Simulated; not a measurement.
# TiSi2: response to strain

Aim: deform TiSi2 (equal xx and yy strain of -3 %) and compute stress, forces and field gradients with LAPW, PAW and all-electron datasets made for the crystal.

Program: an electronic-structure code. Level of theory: DFT PBE, scalar-relativistic. These are calculated values, not measurements.

**1. Starting point**

It takes space group Fddd (No. 70, orthorhombic). The conventional cell has a = 4.773 Å, b = 8.236 Å, c = 8.523 Å, α = 90.00°, β = 90.00°, γ = 90.00°. Ti (site symmetry 222) has 10 Si at 2.54 to 2.75 Å as nearest neighbours. Si (site symmetry 2) has 5 Ti at 2.54 to 2.75 Å and 5 Si at 2.54 to 2.75 Å as nearest neighbours.

As a file:

```
Ti Si
1.0
     0.00000    4.11800    4.26150
     2.38650    0.00000    4.26150
     2.38650    4.11800    0.00000
Ti Si
2 4
Direct
  0.75000 0.75000 0.75000
  0.50000 0.50000 0.50000
  0.08300 0.41700 0.08300
  0.41700 0.08300 0.41700
  0.16700 0.83300 0.16700
  0.83300 0.16700 0.83300
```

Atoms are numbered in the order of the input: Ti1, Ti2, Si3, Si4, Si5, Si6.

**2. The deformed structure**

Space group Fddd before, Fddd after.

**3. LAPW, all electrons**

Contents of input.yaml:

```yaml
crystal:
  lattice:
    - [0.0, 3.99446, 4.2615]
    - [2.314905, 0.0, 4.2615]
    - [2.314905, 3.99446, 0.0]
  atoms:
    - { symbol: Ti, position: [0.75, 0.75, 0.75] }
    - { symbol: Ti, position: [0.5, 0.5, 0.5] }
    - { symbol: Si, position: [0.083, 0.417, 0.083] }
    - { symbol: Si, position: [0.417, 0.083, 0.417] }
    - { symbol: Si, position: [0.167, 0.833, 0.167] }
    - { symbol: Si, position: [0.833, 0.167, 0.833] }
kpoints:
  mp_grid: { grid: [8, 8, 8] }
  band_path:
    path:
      - [0.0, 0.0, 0.0]
      - [0.5, 0.0, 0.5]
      - [1.0, 0.5, 0.5]
      - [0.5, 0.5, 0.0]
      - [0.0, 0.0, 0.0]
      - [0.0, 0.4077337051, 0.4077337051]
      - [1.0, 0.5922662949, 0.5922662949]
      - [1.0, 0.5, 0.5]
      - [0.5, 0.0, 0.5]
    npoints: 5
scf:
  occupations: { method: fermi_dirac, width: 0.08 }
hamiltonian:
  xc: pbe
  pseudopotentials: { kind: all_electron, lapw: { basis_error: 0.0005 } }
output:
  forces: true
  stress: true
  eigenvalues: true
```

Started as:

```
$ dft run input.yaml --threads 2 --pin off --max-ram 6144MiB --backend cpu --events-out ev --progress --plain --runs-dir out
```

Output, shortened:

```text
LAPW: plane waves up to 8.378 Å⁻¹, error target 5.0e-4 eV per atom; small_component_spin mean_spin; Si in spheres of 1.139 Å, 12 of its electrons in bands, Dirac shells []; Ti in spheres of 1.375 Å, 12 of its electrons in bands, Dirac shells []
[...]
Pseudopotentials: kind: all_electron
Pseudopotential: Ti, LAPW, valence charge 12, Koelling and Harmon's equation, gaussian nucleus
Pseudopotential: Si, LAPW, valence charge 12, Koelling and Harmon's equation, gaussian nucleus
Functional definition: PBE
[...]
Crystal: 6 atoms, lattice volume = 78.810 Å³
Basis set: ecut = 267.40004479759915 eV, 771 PW (Γ), FFT grids on a1−a2, a2, a3, exchange–correlation at level 2
Bands: 44, of which v1, the nominal top of the filled ones, is band 36 counted from 1 (35 counted from 0)
Symmetry: 8 space group operations
Space group: Fddd (ITA 70), of the structure as read, at distance tolerance 4.3e-5 Å
k-points: 95 of 512
[...]
SCF iter   1: F=—  HF=-78039.256784 eV  |F-HF|=—  |Δ(HF+E_count)|=         —  Δρ=2.76e-2  dr2=7.25e-1  ethr=1.01e-3  ⟨swp⟩=2.1  Hψ=28543  notcnv=0
[...]
the basis was enlarged: its passes take 809.5 KiB over the memory plan, 2 of 2 planned eigensolver slots
[...]
SCF iter   8: F=-78038.827942 eV  HF=-78038.827942 eV  |F-HF|=3.67e-8  |Δ(HF+E_count)|=   2.20e-7  Δρ=8.69e-6  dr2=8.02e-8  ethr=1.09e-9  ⟨swp⟩=2.9  Hψ=11997  notcnv=0
[...]
NSCF: frozen V_eff on 41 k-points
SCF converged after 8 iterations
Free energy (F): -78038.827942 eV
[...]
E sigma→0 (E₀):  -78038.805949 eV
Entropy (-TS):   -0.043986 eV (-7.331 meV/atom)
Fermi energy:    15.049144 eV
[...]
--- Forces (eV/Å), atoms counted from 1 ---
  atom   1  Ti    -0.00000000     0.00000000     0.00000000
  atom   2  Ti     0.00000000     0.00000000     0.00000000
  atom   3  Si     0.00000000     0.26982623    -0.00000000
  atom   4  Si    -0.00000000    -0.26982623     0.00000000
  atom   5  Si     0.00000000    -0.26982623     0.00000000
  atom   6  Si    -0.00000000     0.26982623     0.00000000
[...]
--- Stress (GPa, compression-positive) ---
       15.906173       0.000000       0.000000
        0.000000      14.980417       0.000000
        0.000000       0.000000       5.650675
  P = ⅓ Tr σ = 12.1791 GPa (121.791 kbar)
--- Band table (eV; the first three rows and the last of 95) ---
[...]
```

Wall time 47 s (2 threads of Arm Neoverse V2, shared host); peak memory 0.91 GiB.

In short: pressure 12.18 GPa; no gap; largest force 0.270 eV/Å.

**4. PAW on the default files**

Contents of input.yaml:

```yaml
crystal:
  lattice:
    - [0.0, 3.99446, 4.2615]
    - [2.314905, 0.0, 4.2615]
    - [2.314905, 3.99446, 0.0]
  atoms:
    - { symbol: Ti, position: [0.75, 0.75, 0.75] }
    - { symbol: Ti, position: [0.5, 0.5, 0.5] }
    - { symbol: Si, position: [0.083, 0.417, 0.083] }
    - { symbol: Si, position: [0.417, 0.083, 0.417] }
    - { symbol: Si, position: [0.167, 0.833, 0.167] }
    - { symbol: Si, position: [0.833, 0.167, 0.833] }
kpoints:
  mp_grid: { grid: [8, 8, 8] }
scf:
  occupations: { method: fermi_dirac, width: 0.08 }
hamiltonian:
  xc: pbe
  pseudopotentials: { kind: paw }
output:
  forces: true
  stress: true
  eigenvalues: true
  efg: { contact_densities: true }
  write_density: true
  write_potential: true
  elf: true
  volumetric_format: npy
```

Started as:

```
$ dft run input.yaml --threads 2 --pin off --max-ram 6144MiB --backend cpu --events-out ev --progress --plain --runs-dir out
```

Output:

```text
Engine: dft
Pseudopotentials: kind: paw
Pseudopotential: Ti, paw, valence charge 12, recommended cutoff 420 eV (normal)
Pseudopotential: Si, paw, valence charge 4, recommended cutoff 420 eV (normal)
[... 1 set-up line as earlier in the session ...]
  parameter kappa = 0.804
  parameter beta = 0.06672455060314922
  exchange = pbe_x(kappa = kappa, mu = beta*pi^2/3)
  correlation = pbe_c(beta = beta)
Crystal: 6 atoms, lattice volume = 78.810 Å³
Basis set: ecut = 420 eV, 1553 PW (Γ), exchange–correlation on 80×72×64 points (8 copies of the dense FFT grid, shifted against one another)
Bands: 26, of which v1, the nominal top of the filled ones, is band 20 counted from 1 (19 counted from 0)
[... 2 set-up lines as earlier in the session ...]
k-points: 95 of 512
Non-local potential: Ti, projectors of the file, l = 0: 3, l = 1: 2, l = 2: 3, l = 3: 1
Non-local potential: Si, projectors of the file, l = 0: 2, l = 1: 2, l = 2: 2
PAW form: soft (Blöchl's): semilocal exchange-correlation on the pseudo side does not see the compensation charge
PAW one-centre angular grid: Ti, 590 points (default); XC on 64 Gauss nodes
PAW one-centre angular grid: Si, 110 points (default); XC on 64 Gauss nodes
Initial density: superposition of atomic densities (neutral atoms: chi_scale 0, normalization atom), corrected by the library's trained network
Initial wavefunctions: pseudopotential atomic-orbital guess
Functional: x = pbe(κ = 0.804, μ = 0.2195149727645171), c = pbe(β = 0.06672455060314922)
SCF iter   1: F=—  HF=-7545.668598 eV  |F-HF|=—  |Δ(HF+E_count)|=         —  Δρ=4.65e-3  dr2=2.64e-2  ethr=1.77e-3  ⟨swp⟩=6.2  Hψ=12395  notcnv=0
preconditioner: auto → Kerker (q_TF=auto, 2.437 Å⁻¹)  [metal: Δε(μ)=0.017 eV  Ē_g=6.658 eV  σ=0.080 eV  W_gap=0.05  n_scr=16 (ndim 8)  ℏωp=20.5 eV  f_vac=0.000  D(μ)=2.05/eV (n_scr^D=16)]
SCF iter   2: F=—  HF=-7545.665144 eV  |F-HF|=—  |Δ(HF+E_count)|=   3.45e-3  Δρ=2.27e-3  dr2=5.63e-3  ethr=6.59e-5  ⟨swp⟩=1.1  Hψ=3241  notcnv=0
SCF iter   3: F=—  HF=-7545.664326 eV  |F-HF|=—  |Δ(HF+E_count)|=   8.18e-4  Δρ=5.72e-4  dr2=3.61e-4  ethr=1.41e-5  ⟨swp⟩=2.5  Hψ=3420  notcnv=0
SCF iter   4: F=—  HF=-7545.664253 eV  |F-HF|=—  |Δ(HF+E_count)|=   7.24e-5  Δρ=1.05e-4  dr2=7.74e-6  ethr=9.03e-7  ⟨swp⟩=2.0  Hψ=3455  notcnv=0
SCF iter   5: F=—  HF=-7545.664253 eV  |F-HF|=—  |Δ(HF+E_count)|=   3.99e-7  Δρ=1.92e-5  dr2=2.15e-7  ethr=1.94e-8  ⟨swp⟩=2.1  Hψ=3464  notcnv=0
SCF iter   6: F=-7545.664253 eV  HF=-7545.664253 eV  |F-HF|=1.32e-9  |Δ(HF+E_count)|=   3.27e-9  Δρ=2.10e-6  dr2=3.34e-9  ethr=2.50e-10  ⟨swp⟩=9.0  Hψ=15369  notcnv=0
SCF 1 converged in 6 iterations: F = -7545.664253 eV  dr2 = 3.34e-9
SCF converged after 6 iterations
Free energy (F): -7545.664253 eV
Harris-Foulkes:  -7545.664253 eV  (|F-HF|=1.32e-9)
Internal energy: -7545.620250 eV  (E = F + TS)
E sigma→0 (E₀):  -7545.642251 eV
Entropy (-TS):   -0.044003 eV (-7.334 meV/atom)
Fermi energy:    13.612524 eV
--- Per-component energies (eV) ---
  E_band       = -175.321197
  E_kinetic    = 729.637546
  E_local      = -1957.666008  (includes V_loc(G=0)·N_el)
  E_nonlocal   = 118.214960
  E_hartree    = 867.195495
  E_xc         = -427.165209
  E_vxc        = -446.422309  (∫ρ·V_xc dr)
  E_paw        = -4147.282646  (= ΣΔE_a)
  E_vpaw       = -353.475017  (= ΣTr[D̂ρ^β])
  E_aug_tail   = 0.000286  (compensation charges beyond the density's cutoff)
  E_ewald      = -2728.554673
  E_smearing   = -0.044003  (= −TS)
  E_closure    = 0.000000  (closes the sum)
  Σ components = -7545.664253   (vs F -7545.664253, Δ=0.00e0)
--- Forces (eV/Å), atoms counted from 1 ---
  atom   1  Ti    -0.00000000     0.00000000     0.00000000
  atom   2  Ti     0.00000000     0.00000000     0.00000000
  atom   3  Si     0.00000000     0.26988187     0.00000000
  atom   4  Si     0.00000000    -0.26988187     0.00000000
  atom   5  Si     0.00000000    -0.26988187     0.00000000
  atom   6  Si     0.00000000     0.26988187     0.00000000
  max |Σ_I F_I| component: 0.00e0 eV/Å
--- Stress (GPa, compression-positive) ---
       15.910221       0.000000       0.000000
        0.000000      14.996569       0.000000
        0.000000       0.000000       5.666180
  P = ⅓ Tr σ = 12.1910 GPa (121.910 kbar)
--- PAW observables at the nuclei: V_zz in 10²¹ V/m², potentials from the cell's mean, atoms counted from 1 ---
  atom   1  Ti V_zz =    -1.051148   η = 0.4656   by run symmetry: allowed
            electrostatic potential = -2533.231504 V   contact ρ = 56782.742116 e/Å³
  atom   2  Ti V_zz =    -1.051148   η = 0.4656   by run symmetry: allowed
            electrostatic potential = -2533.231504 V   contact ρ = 56782.742116 e/Å³
  atom   3  Si V_zz =    -2.953042   η = 0.4112   by run symmetry: allowed
            electrostatic potential = -1365.869816 V   contact ρ = 12812.255257 e/Å³
  atom   4  Si V_zz =    -2.953042   η = 0.4112   by run symmetry: allowed
            electrostatic potential = -1365.869816 V   contact ρ = 12812.255257 e/Å³
  atom   5  Si V_zz =    -2.953042   η = 0.4112   by run symmetry: allowed
            electrostatic potential = -1365.869816 V   contact ρ = 12812.255257 e/Å³
  atom   6  Si V_zz =    -2.953042   η = 0.4112   by run symmetry: allowed
            electrostatic potential = -1365.869816 V   contact ρ = 12812.255257 e/Å³
--- Band table (eV; the first three rows and the last of 95) ---
  k-point 0: bands = ["-42.4270", "-42.3902", "-18.8915", "-18.8253", "-18.7457", "-18.7292", "-18.7292", "-18.6906", "0.6108", "6.3830", "7.9130", "8.1543", "8.4856", "9.5192", "9.9910", "10.6826", "11.1177", "11.8118", "11.9893", "12.1691", "12.5893", "15.6945", "17.0153", "17.2033", "17.2390", "17.4379"]
  k-point 1: bands = ["-42.4259", "-42.3912", "-18.8897", "-18.8263", "-18.7533", "-18.7295", "-18.7249", "-18.6912", "0.7883", "6.2343", "7.1887", "7.8701", "8.8208", "9.7152", "10.0916", "10.7972", "11.2325", "11.6925", "12.2263", "12.3551", "12.5746", "15.5081", "16.8635", "16.9433", "17.0969", "17.2995"]
  k-point 2: bands = ["-42.4229", "-42.3940", "-18.8859", "-18.8280", "-18.7691", "-18.7290", "-18.7190", "-18.6923", "1.3039", "5.8032", "6.0975", "7.7069", "8.6560", "9.5223", "10.4656", "10.7542", "11.8082", "12.1818", "12.3635", "12.6163", "13.2039", "15.0376", "16.4594", "16.4854", "16.7307", "16.8396"]
  k-point 94: bands = ["-42.4084", "-42.4084", "-18.8164", "-18.8164", "-18.8006", "-18.8006", "-18.6956", "-18.6956", "2.5628", "2.5628", "8.3852", "8.3852", "8.9623", "8.9623", "10.3800", "10.3800", "12.0845", "12.0845", "12.5105", "12.5105", "14.1607", "14.1607", "17.1042", "17.1042", "17.3104", "17.3104"]
```

Run time: 7.4 s. Hardware: 2 threads of Arm Neoverse V2, shared host; peak memory 0.5 GiB.

In short: pressure 12.19 GPa; no gap; largest force 0.270 eV/Å; Vzz Ti1 -1.05 (η = 0.47), Si3 -2.95 (η = 0.41) (10²¹ V/m²).

The fields are shown in the conventional cell of this run's space group, carried over from its grid by interpolation.

Density in a lattice plane of the grid's cell (edges 7.99 and 8.52 Å, at 0.000 of the third edge), which holds Ti and Si.

Values in e/Å³, 12 rows by 12 columns:
```
 0.20  0.34  0.41  0.38  0.23  0.48  2.13  0.48  0.23  0.38  0.41  0.34
 0.18  0.26  0.31  0.25  0.23  0.28  0.29  0.28  0.23  0.25  0.31  0.26
 0.32  0.32  0.29  0.27  0.29  0.32  0.32  0.32  0.29  0.27  0.29  0.32
 0.29  0.28  0.23  0.25  0.31  0.26  0.18  0.26  0.31  0.25  0.23  0.28
 2.13  0.48  0.23  0.38  0.41  0.34  0.20  0.34  0.41  0.38  0.23  0.48
10.16  2.71  0.29  0.38  0.05  0.33  0.29  0.33  0.05  0.38  0.29  2.71
 2.13  0.48  0.23  0.38  0.41  0.34  0.20  0.34  0.41  0.38  0.23  0.48
 0.29  0.28  0.23  0.25  0.31  0.26  0.18  0.26  0.31  0.25  0.23  0.28
 0.32  0.32  0.29  0.27  0.29  0.32  0.32  0.32  0.29  0.27  0.29  0.32
 0.18  0.26  0.31  0.25  0.23  0.28  0.29  0.28  0.23  0.25  0.31  0.26
 0.20  0.34  0.41  0.38  0.23  0.48  2.13  0.48  0.23  0.38  0.41  0.34
 0.29  0.33  0.05  0.38  0.29  2.71 10.16  2.71  0.29  0.38  0.05  0.33
```
Columns run along the first of these edges and rows up along the second, over one cell in 12 and 12 even steps from the bottom left corner. Atoms in the plane (fractional): Ti at (0.00, 0.50), Ti at (0.50, 0.00), Si at (0.17, 0.00), Si at (0.67, 0.50), Si at (0.33, 0.50), Si at (0.83, 0.00).

ELF in the same plane.

Ten even steps from '0' (0.00) to '9' (0.73):
```
5664479724868427974466
2489998631232136899984
2368865566434665568863
4467522479888974225764
7887422478878874224788
8897422576444675224798
3466556886323688655664
3213689998424899986312
6842797446656644797248
0562795644767446597265
6842797446656644797248
3213689998424899986312
3466556886323688655664
8897422576444675224798
7887422478878874224788
4467522479888974225764
2368865566434665568863
2489998631232136899984
5664479724868427974466
6744659726505627956447
```
Columns run along the first of these edges and rows up along the second, over one cell in 22 and 20 even steps from the bottom left corner. Atoms in the plane (fractional): Ti at (0.00, 0.50), Ti at (0.50, 0.00), Si at (0.17, 0.00), Si at (0.67, 0.50), Si at (0.33, 0.50), Si at (0.83, 0.00).

Both are smooth fields of the valence electrons: close to the nuclei they are not physical.

Outside the cores ELF peaks at 0.77 on the Si–Ti line, 1.0 Å from Si; 0.77 beside Si, off the lines to its neighbours, 0.9 Å from Si.

(Continued in part 2 of 2.)
